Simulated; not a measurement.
# FGaH₇NSi₂: a spread of methods and bases

Aim: run FGaH₇NSi₂ under a spread of inputs, and see what each costs and gives.

The runs use an electronic-structure code, Gaussian basis; the settings change from run to run.

## 1. The geometry

An earlier PBE0-D4 in a triple-zeta def2 set relaxation fixed the geometry.

SMILES `[F][GaH][N]([SiH3])[SiH3]`, 12 atoms, charge 0, spin multiplicity 1.

Atoms are counted from 1 here; the program's logs count them from 0.

Bond lengths: F1–Ga2 1.758 Å, Ga2–N3 1.830 Å, Ga2–H6 1.541 Å, N3–Si4 1.733 Å, N3–Si5 1.743 Å, Si4–H7 1.489 Å, Si4–H8 1.487 Å, Si4–H9 1.487 Å, Si5–H10 1.485 Å, Si5–H11 1.490 Å, Si5–H12 1.485 Å. Angles: F1–Ga2–N3 109.6°, F1–Ga2–H6 120.0°, N3–Ga2–H6 130.4°, Ga2–N3–Si4 120.6°, Ga2–N3–Si5 119.6°, Si4–N3–Si5 119.8°, N3–Si4–H7 107.8°, N3–Si4–H8 111.6°, N3–Si4–H9 111.6°, H7–Si4–H8 108.9°, H7–Si4–H9 108.8°, H8–Si4–H9 108.0°, N3–Si5–H10 111.6°, N3–Si5–H11 106.8°, N3–Si5–H12 111.6°, H10–Si5–H11 108.9°, H10–Si5–H12 109.0°, H11–Si5–H12 108.9°.

## 2. rPW86-PBE/def2-SVP

Options: relativity set to scalar.

File in.yaml:

```yaml
crystal:
  periodic: [false, false, false]
  atoms:
    - {symbol: F, position_ang: [-1.649992, -0.613386, 2.442778]}
    - {symbol: Ga, position_ang: [-1.691161, 0.286657, 0.933133]}
    - {symbol: N, position_ang: [-0.119219, 0.040899, 0.029878]}
    - {symbol: Si, position_ang: [0.146701, 0.804016, -1.502833]}
    - {symbol: Si, position_ang: [1.121331, -0.970771, 0.720398]}
    - {symbol: H, position_ang: [-2.936872, 1.114136, 0.563291]}
    - {symbol: H, position_ang: [-1.071430, 1.593457, -1.836312]}
    - {symbol: H, position_ang: [0.381677, -0.195753, -2.578720]}
    - {symbol: H, position_ang: [1.317297, 1.720755, -1.462459]}
    - {symbol: H, position_ang: [1.593843, -0.442639, 2.024867]}
    - {symbol: H, position_ang: [2.259810, -0.971869, -0.240359]}
    - {symbol: H, position_ang: [0.648014, -2.365481, 0.906329]}
basis:
  gaussian: {orbitals: def2-SVP}
hamiltonian: {xc: {name: rPW86-PBE}, pseudopotentials: {relativity: scalar}}
```

Started as:

```
$ dft run in.yaml --threads 4 --pin off --events-out ev --progress --plain --max-ram 10444MiB
```

The log of the run:

```text
Functional definition: rPW86-PBE
  name "rPW86-PBE"
  cite "Murray, Lee & Langreth, J. Chem. Theory Comput. 5, 2754 (2009) doi:10.1021/ct900365q"
  cite "Perdew, Burke & Ernzerhof, Phys. Rev. Lett. 77, 3865 (1996) doi:10.1103/PhysRevLett.77.3865"
  parent pbe
  exchange = rpw86_x
  correlation = pbe_c
1473 factors; their error is unknown
mean field evaluation 1: about -72916.0599 eV, gradient 8.4e1 eV
mean field evaluation 2: about -72842.5968 eV, gradient 1.8e2 eV
mean field evaluation 4: about -72928.2084 eV, gradient 2.2e1 eV
mean field evaluation 8: about -72929.1574 eV, gradient 1.2e-1 eV
mean field evaluation 16: about -72929.0556 eV, gradient 1.6e-4 eV
mean field -72929.05563668 eV, -2680.0933615587 hartree, gradient 5.9e-5 eV, S^2 0.000000; 0 other end points of the search recorded, 0 dependent functions left out
reference -72929.05576363 eV, -2680.0933662238 hartree; 41, 41 occupied and 90, 90 virtual orbitals, 1473 factors
Total energy: -72929.05576363 eV, -2680.0933662238 hartree
Relativity: scalar
```

It took 2.6 s on 4 threads of AMD EPYC 7B13, shared host.

## 3. r2SCAN/aug-cc-pVDZ

This run has a point charge of 2.00 e beside it, rVV10 dispersion.

in.yaml: that of step 2 with these lines changed.

```diff
@@ -16,3 +16,4 @@
 basis:
-  gaussian: {orbitals: def2-SVP}
-hamiltonian: {xc: {name: rPW86-PBE}, pseudopotentials: {relativity: scalar}}
+  gaussian: {orbitals: aug-cc-pVDZ, point_charges: [{charge: 2.00, position_ang: [6.972, 0.982, 0.449]}]}
+hamiltonian: {xc: {name: r2SCAN}, dispersion: rvv10}
+output: {forces: true}
```

Same command.

The log of the run, cut to the lines that bear on the results:

```text
Functional definition: r2SCAN+rVV10
  name "r2SCAN+rVV10"
  cite "Furness, Kaplan, Ning, Perdew & Sun, J. Phys. Chem. Lett. 11, 8208 (2020) doi:10.1021/acs.jpclett.0c02405"
  cite "Furness, Kaplan, Ning, Perdew & Sun, J. Phys. Chem. Lett. 11, 9248 (2020) doi:10.1021/acs.jpclett.0c03077"
  cite "Vydrov & Van Voorhis, J. Chem. Phys. 133, 244103 (2010) doi:10.1063/1.3521275"
  cite "Sabatini, Gorni & de Gironcoli, Phys. Rev. B 87, 041108(R) (2013) doi:10.1103/PhysRevB.87.041108"
  cite "Ning et al., Phys. Rev. B 106, 075422 (2022) doi:10.1103/PhysRevB.106.075422"
  parent "r2scan"
[...]
1970 factors; their error is unknown
[...]
mean field -72448.94606282 eV, -2662.4496601492 hartree, gradient 2.6e-5 eV, S^2 0.000000; 0 other end points of the search recorded, 0 dependent functions left out
[...]
Atom 2 at    -0.119219     0.040899     0.029878 Å, force     0.222321    -0.069757     0.316397 eV/Å
Atom 3 at     0.146701     0.804016    -1.502833 Å, force    -0.419325     0.264550    -0.770107 eV/Å
Atom 4 at     1.121331    -0.970771     0.720398 Å, force    -0.467322    -0.400583     0.278511 eV/Å
Atom 5 at    -2.936872     1.114136     0.563291 Å, force     0.153558    -0.044882    -0.023218 eV/Å
Atom 6 at    -1.071430     1.593457    -1.836312 Å, force    -0.025891     0.104370    -0.022815 eV/Å
Atom 7 at     0.381677    -0.195753    -2.578720 Å, force     0.139179    -0.123863    -0.099569 eV/Å
Atom 8 at     1.317297     1.720755    -1.462459 Å, force     0.342810     0.167624     0.058200 eV/Å
Atom 9 at     1.593843    -0.442639     2.024867 Å, force     0.249294     0.128813     0.226341 eV/Å
Atom 10 at     2.259810    -0.971869    -0.240359 Å, force     0.442330     0.042006    -0.193904 eV/Å
Atom 11 at     0.648014    -2.365481     0.906329 Å, force     0.094376    -0.148242     0.022889 eV/Å
Dipole moment:    -0.647787     0.176592    -0.315240 e Å
```

Wall time 7 s (4 threads of AMD EPYC 7B13, shared host).

Largest force 0.920 eV/Å, dipole 3.56 D.

## 4. r2SCAN0/6-31G*

Set apart from the defaults: D4 dispersion.

in.yaml: that of step 3 with these lines changed.

```diff
@@ -16,4 +16,3 @@
 basis:
-  gaussian: {orbitals: aug-cc-pVDZ, point_charges: [{charge: 2.00, position_ang: [6.972, 0.982, 0.449]}]}
-hamiltonian: {xc: {name: r2SCAN}, dispersion: rvv10}
-output: {forces: true}
+  gaussian: {orbitals: "6-31G*"}
+hamiltonian: {xc: {name: r2SCAN0}, dispersion: d4}
```

Same command.

The log of the run, cut to the lines that bear on the results:

```text
Functional definition: r2SCAN0
  name "r2SCAN0"
  cite "Bursch, Neugebauer, Ehlert & Grimme, J. Chem. Phys. 156, 134105 (2022) doi:10.1063/5.0086040"
  cite "Furness, Kaplan, Ning, Perdew & Sun, J. Phys. Chem. Lett. 11, 8208 (2020) doi:10.1021/acs.jpclett.0c02405"
  cite "Furness, Kaplan, Ning, Perdew & Sun, J. Phys. Chem. Lett. 11, 9248 (2020) doi:10.1021/acs.jpclett.0c03077"
  parent r2scan
[...]
1126 factors; integrals over basis functions are off by at most 8.4e-4 eV
[...]
mean field -72442.78649471 eV, -2662.2233001962 hartree, gradient 5.2e-5 eV, S^2 0.000000; 0 other end points of the search recorded, 0 dependent functions left out
reference -72442.78650884 eV, -2662.2233007156 hartree; 41, 41 occupied and 76, 76 virtual orbitals, 1126 factors
Total energy: -72442.88510691 eV, -2662.2269241277 hartree
```

Run time: 2.7 s. Hardware: 4 threads of AMD EPYC 7B13, shared host.

## 5. PBEsol/def2-SVPD

This run has D3(BJ) with three-body dispersion, high accuracy.

in.yaml: that of step 4 with these lines changed.

```diff
@@ -16,3 +16,5 @@
 basis:
-  gaussian: {orbitals: "6-31G*"}
-hamiltonian: {xc: {name: r2SCAN0}, dispersion: d4}
+  gaussian: {orbitals: def2-SVPD}
+hamiltonian: {xc: {name: PBEsol}, dispersion: d3bjatm}
+accuracy: high
+output: {forces: true}
```

Same command.

The log of the run, cut to the lines that bear on the results:

```text
Functional definition: PBEsol
  name "PBEsol"
  cite "Perdew et al., Phys. Rev. Lett. 100, 136406 (2008) doi:10.1103/PhysRevLett.100.136406"
  cite "Perdew, Burke & Ernzerhof, Phys. Rev. Lett. 77, 3865 (1996) doi:10.1103/PhysRevLett.77.3865"
  parent pbesol
[...]
3742 factors; integrals over basis functions are off by at most 4.7e-9 eV
[...]
mean field -72338.40083607 eV, -2658.3871979965 hartree, gradient 1.1e-8 eV, S^2 0.000000; 0 other end points of the search recorded, 0 dependent functions left out
[...]
reference -72338.40084204 eV, -2658.3871982159 hartree; 41, 41 occupied and 144, 144 virtual orbitals, 3742 factors
Total energy: -72338.53839130 eV, -2658.3922530580 hartree
Atom 0 at    -1.649992    -0.613386     2.442778 Å, force     0.048898    -0.266449     0.416102 eV/Å
Atom 1 at    -1.691161     0.286657     0.933133 Å, force    -0.026157     0.246886    -0.401804 eV/Å
Atom 2 at    -0.119219     0.040899     0.029878 Å, force    -0.579528     0.072008     0.364561 eV/Å
Atom 3 at     0.146701     0.804016    -1.502833 Å, force     0.027002     0.211222    -0.383611 eV/Å
Atom 4 at     1.121331    -0.970771     0.720398 Å, force     0.261858    -0.252253     0.211246 eV/Å
Atom 5 at    -2.936872     1.114136     0.563291 Å, force    -0.059002     0.037586    -0.014950 eV/Å
Atom 6 at    -1.071430     1.593457    -1.836312 Å, force    -0.284619     0.184180    -0.078207 eV/Å
Atom 7 at     0.381677    -0.195753    -2.578720 Å, force     0.063579    -0.251965    -0.254593 eV/Å
Atom 8 at     1.317297     1.720755    -1.462459 Å, force     0.292805     0.215514     0.017871 eV/Å
Atom 9 at     1.593843    -0.442639     2.024867 Å, force     0.112476     0.131074     0.316744 eV/Å
Atom 10 at     2.259810    -0.971869    -0.240359 Å, force     0.260730     0.010138    -0.237358 eV/Å
Atom 11 at     0.648014    -2.365481     0.906329 Å, force    -0.118040    -0.337942     0.043999 eV/Å
Dipole moment:    -0.085326     0.225169    -0.314627 e Å
```

It took 10 s on 4 threads of AMD EPYC 7B13, shared host; peak memory 0.97 GiB.

Largest force 0.688 eV/Å, dipole 1.90 D.

## 6. PBE0/def2-SVPD

This run has atoms shaken by 0.03 Å, density fitting with cc-pVTZ-jkfit, high accuracy, the search for lower states set to full.

File in.yaml:

```yaml
crystal:
  periodic: [false, false, false]
  atoms:
    - {symbol: F, position_ang: [-1.611214, -0.647649, 2.435184]}
    - {symbol: Ga, position_ang: [-1.699856, 0.288439, 0.935595]}
    - {symbol: N, position_ang: [-0.116302, 0.011906, 0.029560]}
    - {symbol: Si, position_ang: [0.139741, 0.853180, -1.548375]}
    - {symbol: Si, position_ang: [1.104185, -1.012209, 0.728321]}
    - {symbol: H, position_ang: [-2.971382, 1.130852, 0.594476]}
    - {symbol: H, position_ang: [-1.090495, 1.629384, -1.834449]}
    - {symbol: H, position_ang: [0.351863, -0.201879, -2.541499]}
    - {symbol: H, position_ang: [1.276660, 1.736735, -1.472111]}
    - {symbol: H, position_ang: [1.543865, -0.441848, 2.000743]}
    - {symbol: H, position_ang: [2.288890, -0.974108, -0.240250]}
    - {symbol: H, position_ang: [0.652189, -2.351953, 0.936245]}
basis:
  gaussian: {orbitals: def2-SVPD, fitting: {mean_field: cc-pVTZ-jkfit}}
hamiltonian: {xc: {name: PBE0}}
accuracy: high
scf: {lower_state_search: full}
output: {forces: true}
```

Launched as before.

The log of the run, cut to the lines that bear on the results:

```text
Functional definition: PBE0
  name "PBE0"
  cite "Adamo & Barone, J. Chem. Phys. 110, 6158 (1999) doi:10.1063/1.478522"
  cite "Perdew, Burke & Ernzerhof, Phys. Rev. Lett. 77, 3865 (1996) doi:10.1103/PhysRevLett.77.3865"
  parent pbe
[...]
817 factors; integrals over basis functions are off by at most 2.1e-1 eV
[...]
mean field -72423.91956633 eV, -2661.5299533669 hartree, gradient 1.2e-8 eV, S^2 0.000000; 0 other end points of the search recorded, 0 dependent functions left out
[...]
reference -72423.91957086 eV, -2661.5299535334 hartree; 41, 41 occupied and 144, 144 virtual orbitals, 817 factors
Total energy: -72423.91957086 eV, -2661.5299535334 hartree
Atom 0 at    -1.611214    -0.647649     2.435184 Å, force    -0.079261    -0.042098     0.121937 eV/Å
Atom 1 at    -1.699856     0.288439     0.935595 Å, force     0.178522     0.077670    -0.308269 eV/Å
Atom 2 at    -0.116302     0.011906     0.029560 Å, force    -0.844549     1.002946    -0.903828 eV/Å
Atom 3 at     0.139741     0.853180    -1.548375 Å, force    -0.767095    -1.167661     1.444274 eV/Å
Atom 4 at     1.104185    -1.012209     0.728321 Å, force     1.002910     0.998388    -0.713266 eV/Å
Atom 5 at    -2.971382     1.130852     0.594476 Å, force     0.274559    -0.177271     0.081469 eV/Å
Atom 6 at    -1.090495     1.629384    -1.834449 Å, force    -0.167959     0.114817    -0.101089 eV/Å
Atom 7 at     0.351863    -0.201879    -2.541499 Å, force     0.113500    -0.198453    -0.572006 eV/Å
Atom 8 at     1.276660     1.736735    -1.472111 Å, force     0.798481     0.626997    -0.034246 eV/Å
Atom 9 at     1.543865    -0.441848     2.000743 Å, force     0.257281     0.127100     0.551851 eV/Å
Atom 10 at     2.288890    -0.974108    -0.240250 Å, force    -0.393677    -0.139312     0.324103 eV/Å
Atom 11 at     0.652189    -2.351953     0.936245 Å, force    -0.372712    -1.223123     0.109070 eV/Å
Dipole moment:    -0.118740     0.301912    -0.427164 e Å
```

It took 5.5 s on 4 threads of AMD EPYC 7B13, shared host.

Largest force 2.009 eV/Å, dipole 2.58 D.

## 7. wB97M-V/def2-TZVP

Options: a point charge of 2.00 e beside it, high accuracy.

File in.yaml:

```yaml
crystal:
  periodic: [false, false, false]
  atoms:
    - {symbol: F, position_ang: [-1.649992, -0.613386, 2.442778]}
    - {symbol: Ga, position_ang: [-1.691161, 0.286657, 0.933133]}
    - {symbol: N, position_ang: [-0.119219, 0.040899, 0.029878]}
    - {symbol: Si, position_ang: [0.146701, 0.804016, -1.502833]}
    - {symbol: Si, position_ang: [1.121331, -0.970771, 0.720398]}
    - {symbol: H, position_ang: [-2.936872, 1.114136, 0.563291]}
    - {symbol: H, position_ang: [-1.071430, 1.593457, -1.836312]}
    - {symbol: H, position_ang: [0.381677, -0.195753, -2.578720]}
    - {symbol: H, position_ang: [1.317297, 1.720755, -1.462459]}
    - {symbol: H, position_ang: [1.593843, -0.442639, 2.024867]}
    - {symbol: H, position_ang: [2.259810, -0.971869, -0.240359]}
    - {symbol: H, position_ang: [0.648014, -2.365481, 0.906329]}
basis:
  gaussian: {orbitals: def2-TZVP, point_charges: [{charge: 2.00, position_ang: [7.177, 0.499, -0.221]}]}
hamiltonian: {xc: {name: wB97M-V}}
accuracy: high
output: {forces: true}
```

Same command.

The log of the run, cut to the lines that bear on the results:

```text
Functional definition: wB97M-V
  name "wB97M-V"
  cite "Mardirossian & Head-Gordon, J. Chem. Phys. 144, 214110 (2016) doi:10.1063/1.4952647"
  cite "Becke, J. Chem. Phys. 107, 8554 (1997) doi:10.1063/1.475007"
  cite "Vydrov & Van Voorhis, J. Chem. Phys. 133, 244103 (2010) doi:10.1063/1.3521275"
  # Of w^i u^j: cxij and so on, Table III.
[...]
  gx(w, u) = 1 - cx + cx01*u + cx10*w
  gss(w, u) = css00 + css04*u^4 + css10*w + css20*w^2 + css43*w^4*u^3
  gos(w, u) = cos00 + cos10*w + (cos20 + cos21*u)*w^2 + (cos60 + cos61*u)*w^6
[...]
      + integral(e_c_pw_mod_opposite_spin*gos(b97_w_opposite, b97_u_opposite)) + vv10(b, c)
4155 factors; integrals over basis functions are off by at most 6.2e-9 eV
595 factors; integrals over basis functions are off by at most 2.4e-9 eV
[...]
Atom 2 at    -0.119219     0.040899     0.029878 Å, force     0.825457    -0.167541    -0.071622 eV/Å
Atom 3 at     0.146701     0.804016    -1.502833 Å, force    -0.492925     0.032122    -0.250599 eV/Å
Atom 4 at     1.121331    -0.970771     0.720398 Å, force    -0.872173    -0.069220     0.153761 eV/Å
Atom 5 at    -2.936872     1.114136     0.563291 Å, force     0.183806    -0.062083    -0.018638 eV/Å
Atom 6 at    -1.071430     1.593457    -1.836312 Å, force     0.254895    -0.084771     0.052446 eV/Å
Atom 7 at     0.381677    -0.195753    -2.578720 Å, force     0.091956     0.111848     0.136890 eV/Å
Atom 8 at     1.317297     1.720755    -1.462459 Å, force     0.070045    -0.058817     0.028488 eV/Å
Atom 9 at     1.593843    -0.442639     2.024867 Å, force     0.142236    -0.020985    -0.133400 eV/Å
Atom 10 at     2.259810    -0.971869    -0.240359 Å, force     0.218133     0.041682    -0.005415 eV/Å
Atom 11 at     0.648014    -2.365481     0.906329 Å, force     0.218566     0.181852    -0.042390 eV/Å
Dipole moment:    -0.608603     0.212534    -0.245976 e Å
```

It took 57 s on 4 threads of AMD EPYC 7B13, shared host; peak memory 2.3 GiB.

Largest force 0.888 eV/Å, dipole 3.31 D.

## 8. r2SCANh/cc-pVTZ

Set apart from the defaults: unrestricted orbitals.

in.yaml: that of step 7 with these lines changed.

```diff
@@ -16,5 +16,5 @@
 basis:
-  gaussian: {orbitals: def2-TZVP, point_charges: [{charge: 2.00, position_ang: [7.177, 0.499, -0.221]}]}
-hamiltonian: {xc: {name: wB97M-V}}
-accuracy: high
+  gaussian: {orbitals: cc-pVTZ}
+magnetization: {spin_polarized: true, initial_magnetization: 0}
+hamiltonian: {xc: {name: r2SCANh}}
 output: {forces: true}
```

Launched as before.

The log of the run, cut to the lines that bear on the results:

```text
Functional definition: r2SCANh
  name "r2SCANh"
  cite "Bursch, Neugebauer, Ehlert & Grimme, J. Chem. Phys. 156, 134105 (2022) doi:10.1063/5.0086040"
  cite "Furness, Kaplan, Ning, Perdew & Sun, J. Phys. Chem. Lett. 11, 8208 (2020) doi:10.1021/acs.jpclett.0c02405"
  cite "Furness, Kaplan, Ning, Perdew & Sun, J. Phys. Chem. Lett. 11, 9248 (2020) doi:10.1021/acs.jpclett.0c03077"
  parent r2scan
[...]
1662 factors; their error is unknown
[...]
mean field -72455.80037985 eV, -2662.7015516540 hartree, gradient 3.7e-5 eV, S^2 0.000000; 0 other end points of the search recorded, 0 dependent functions left out
[...]
reference -72455.80039861 eV, -2662.7015523436 hartree; 41, 41 occupied and 228, 228 virtual orbitals, 1662 factors
Total energy: -72455.80039861 eV, -2662.7015523436 hartree
Atom 0 at    -1.649992    -0.613386     2.442778 Å, force     0.025260     0.077093    -0.153437 eV/Å
[...]
Atom 2 at    -0.119219     0.040899     0.029878 Å, force    -0.193867     0.026697     0.117605 eV/Å
Atom 3 at     0.146701     0.804016    -1.502833 Å, force    -0.006706     0.076638    -0.124433 eV/Å
Atom 4 at     1.121331    -0.970771     0.720398 Å, force     0.076626    -0.078136     0.068270 eV/Å
Atom 5 at    -2.936872     1.114136     0.563291 Å, force     0.117310    -0.078712     0.036027 eV/Å
Atom 6 at    -1.071430     1.593457    -1.836312 Å, force     0.021472    -0.007507    -0.005992 eV/Å
Atom 7 at     0.381677    -0.195753    -2.578720 Å, force     0.001362     0.011737     0.007266 eV/Å
Atom 8 at     1.317297     1.720755    -1.462459 Å, force    -0.008089    -0.009878    -0.005140 eV/Å
Atom 9 at     1.593843    -0.442639     2.024867 Å, force    -0.003146    -0.010872    -0.009402 eV/Å
Atom 10 at     2.259810    -0.971869    -0.240359 Å, force    -0.008995    -0.004174     0.015403 eV/Å
Atom 11 at     0.648014    -2.365481     0.906329 Å, force     0.008210     0.011869     0.003881 eV/Å
Dipole moment:    -0.111764     0.222156    -0.287201 e Å
```

It took 14 s on 4 threads of AMD EPYC 7B13, shared host; peak memory 1.3 GiB.

Largest force 0.228 eV/Å, dipole 1.82 D, ⟨S²⟩ 0.000.

## 9. wB97X/def2-TZVPD

in.yaml: that of step 8 with these lines changed.

```diff
@@ -16,5 +16,4 @@
 basis:
-  gaussian: {orbitals: cc-pVTZ}
-magnetization: {spin_polarized: true, initial_magnetization: 0}
-hamiltonian: {xc: {name: r2SCANh}}
+  gaussian: {orbitals: def2-TZVPD}
+hamiltonian: {xc: {name: wB97X}}
 output: {forces: true}
```

Same command.

The log of the run, cut to the lines that bear on the results:

```text
Functional definition: wB97X
  name "wB97X"
  cite "Chai & Head-Gordon, J. Chem. Phys. 128, 084106 (2008) doi:10.1063/1.2834918"
  cite "Becke, J. Chem. Phys. 107, 8554 (1997) doi:10.1063/1.475007"
[...]
  # The coefficients of nought are those of the uniform gas.
[...]
      + exact_x_lr(omega)
[...]
      + integral(e_c_pw_opposite_spin*poly(b97_u_opposite, 1, cos1, cos2, cos3, cos4))
1711 factors; their error is unknown
577 factors; integrals over basis functions are off by at most 6.7e-6 eV
[...]
mean field -72459.44454326 eV, -2662.8354721893 hartree, gradient 1.9e-5 eV, S^2 0.000000; 0 other end points of the search recorded, 0 dependent functions left out
[...]
reference -72459.44448864 eV, -2662.8354701822 hartree; 41, 41 occupied and 239, 239 virtual orbitals, 1711 factors
Total energy: -72459.44448864 eV, -2662.8354701822 hartree
[...]
Atom 2 at    -0.119219     0.040899     0.029878 Å, force    -0.053208     0.015457     0.018677 eV/Å
Atom 3 at     0.146701     0.804016    -1.502833 Å, force     0.003433     0.043263    -0.075743 eV/Å
Atom 4 at     1.121331    -0.970771     0.720398 Å, force     0.055591    -0.052424     0.041752 eV/Å
Atom 5 at    -2.936872     1.114136     0.563291 Å, force     0.049423    -0.038326     0.023970 eV/Å
Atom 6 at    -1.071430     1.593457    -1.836312 Å, force     0.053055    -0.033282     0.011788 eV/Å
Atom 7 at     0.381677    -0.195753    -2.578720 Å, force    -0.008754     0.048213     0.052565 eV/Å
Atom 8 at     1.317297     1.720755    -1.462459 Å, force    -0.054082    -0.046853    -0.002590 eV/Å
Atom 9 at     1.593843    -0.442639     2.024867 Å, force    -0.026405    -0.026184    -0.060831 eV/Å
Atom 10 at     2.259810    -0.971869    -0.240359 Å, force    -0.046249    -0.001095     0.041640 eV/Å
Atom 11 at     0.648014    -2.365481     0.906329 Å, force     0.020251     0.068249    -0.005822 eV/Å
Dipole moment:    -0.113885     0.236491    -0.309971 e Å
```

It took 14 s on 4 threads of AMD EPYC 7B13, shared host; peak memory 1.5 GiB.

Largest force 0.160 eV/Å, dipole 1.95 D.

## 10. All runs side by side

```csv
level,charge,multiplicity,geometry,functions,energy (eV),time
rPW86-PBE/def2-SVP,0,1,relaxed,131,-72929.056,2.6 s
r2SCAN/aug-cc-pVDZ,0,1,"relaxed, point charge",199,-72448.946,7 s
r2SCAN0/6-31G*,0,1,relaxed,117,-72442.885,2.7 s
PBEsol/def2-SVPD,0,1,relaxed,185,-72338.538,10 s
PBE0/def2-SVPD,0,1,shaken,185,-72423.920,5.5 s
wB97M-V/def2-TZVP,0,1,"relaxed, point charge",226,-72453.899,57 s
r2SCANh/cc-pVTZ,0,1,relaxed,269,-72455.800,14 s
wB97X/def2-TZVPD,0,1,relaxed,280,-72459.444,14 s
```

## 11. What came out

| quantity | value |
| --- | --- |
| runs | 8 |
| quickest | rPW86-PBE/def2-SVP, 2.6 s |
| slowest | wB97M-V/def2-TZVP, 57 s |
| spread of total energies, same state and geometry | 590.5 eV |
| dipole, same state and geometry | 1.82 to 1.95 D |

What this shows: Run time spans a factor of 22, from rPW86-PBE/def2-SVP to wB97M-V/def2-TZVP. The jobs differ in tasks and options as well as level. The totals spread over 591 eV; they can't be compared across methods or bases. Some of these runs are scalar-relativistic and others not, which shifts the totals of all-electron atoms past neon by eV; core potentials, where a basis has them, take the core out of the total altogether. At the PBE0-D4/def2-TZVP geometry and in the same state, runs without warnings or point charges leave forces up to 0.69 eV/Å (PBEsol/def2-SVPD), against 2.0 eV/Å where the atoms were moved. At that geometry and state the dipole changes by 7 % between the lowest and highest value.
